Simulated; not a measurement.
# Ti3Sn: the cost of one run


## (1) The system as given

The structure is cubic, space group Pm-3m (No. 221). Conventional cell: a = 4.157 Å, b = 4.157 Å, c = 4.157 Å, α = 90.00°, β = 90.00°, γ = 90.00°. Around Ti (site symmetry 4/mmm) lie 8 Ti at 2.94 Å and 4 Sn at 2.94 Å. Around Sn (site symmetry m-3m) lie 12 Ti at 2.94 Å.

As a file:

```cif
data_structure
_symmetry_space_group_name_H-M 'Pm-3m'
_symmetry_Int_Tables_number 221
_cell_length_a 4.1569
_cell_length_b 4.1569
_cell_length_c 4.1569
_cell_angle_alpha 90.000
_cell_angle_beta 90.000
_cell_angle_gamma 90.000
_cell_volume 71.83
loop_
_atom_site_label
_atom_site_type_symbol
_atom_site_symmetry_multiplicity
_atom_site_Wyckoff_symbol
_atom_site_fract_x
_atom_site_fract_y
_atom_site_fract_z
_atom_site_occupancy
Ti1 Ti 3 c 0.50000 0.50000 0.00000 1
Sn1 Sn 1 a 0.00000 0.00000 0.00000 1
```

The structure comes from the Materials Project (structure only).

## (2) Another functional, on a distorted cell: r2SCAN

What differs from the listed cell: strain xx, yy, zz, yz, xz, xy = +2.4, +2.4, +2.4, +0.0, +0.0, +0.0 %.

input.yaml

```yaml
crystal:
  lattice:
    - [4.2585658014, 0.0, 0.0]
    - [0.0, 4.2585658014, 0.0]
    - [0.0, 0.0, 4.2585658014]
  atoms:
    - { symbol: Ti, position: [0.5, 0.5, 0.0] }
    - { symbol: Ti, position: [0.5, 0.0, 0.5] }
    - { symbol: Ti, position: [0.0, 0.5, 0.5] }
    - { symbol: Sn, position: [0.0, 0.0, 0.0] }
basis:
  ecutwfc: 500
kpoints:
  mp_grid: { grid: [10, 10, 10] }
hamiltonian:
  xc: r2scan
scf:
  occupations: { method: gaussian, width: 0.1 }
output:
  forces: true
  stress: true
  eigenvalues: true
```

What time and memory should one allow on 1 thread of an Arm CPU, shared host?

About 17 s, with a peak of 0.55 GiB.
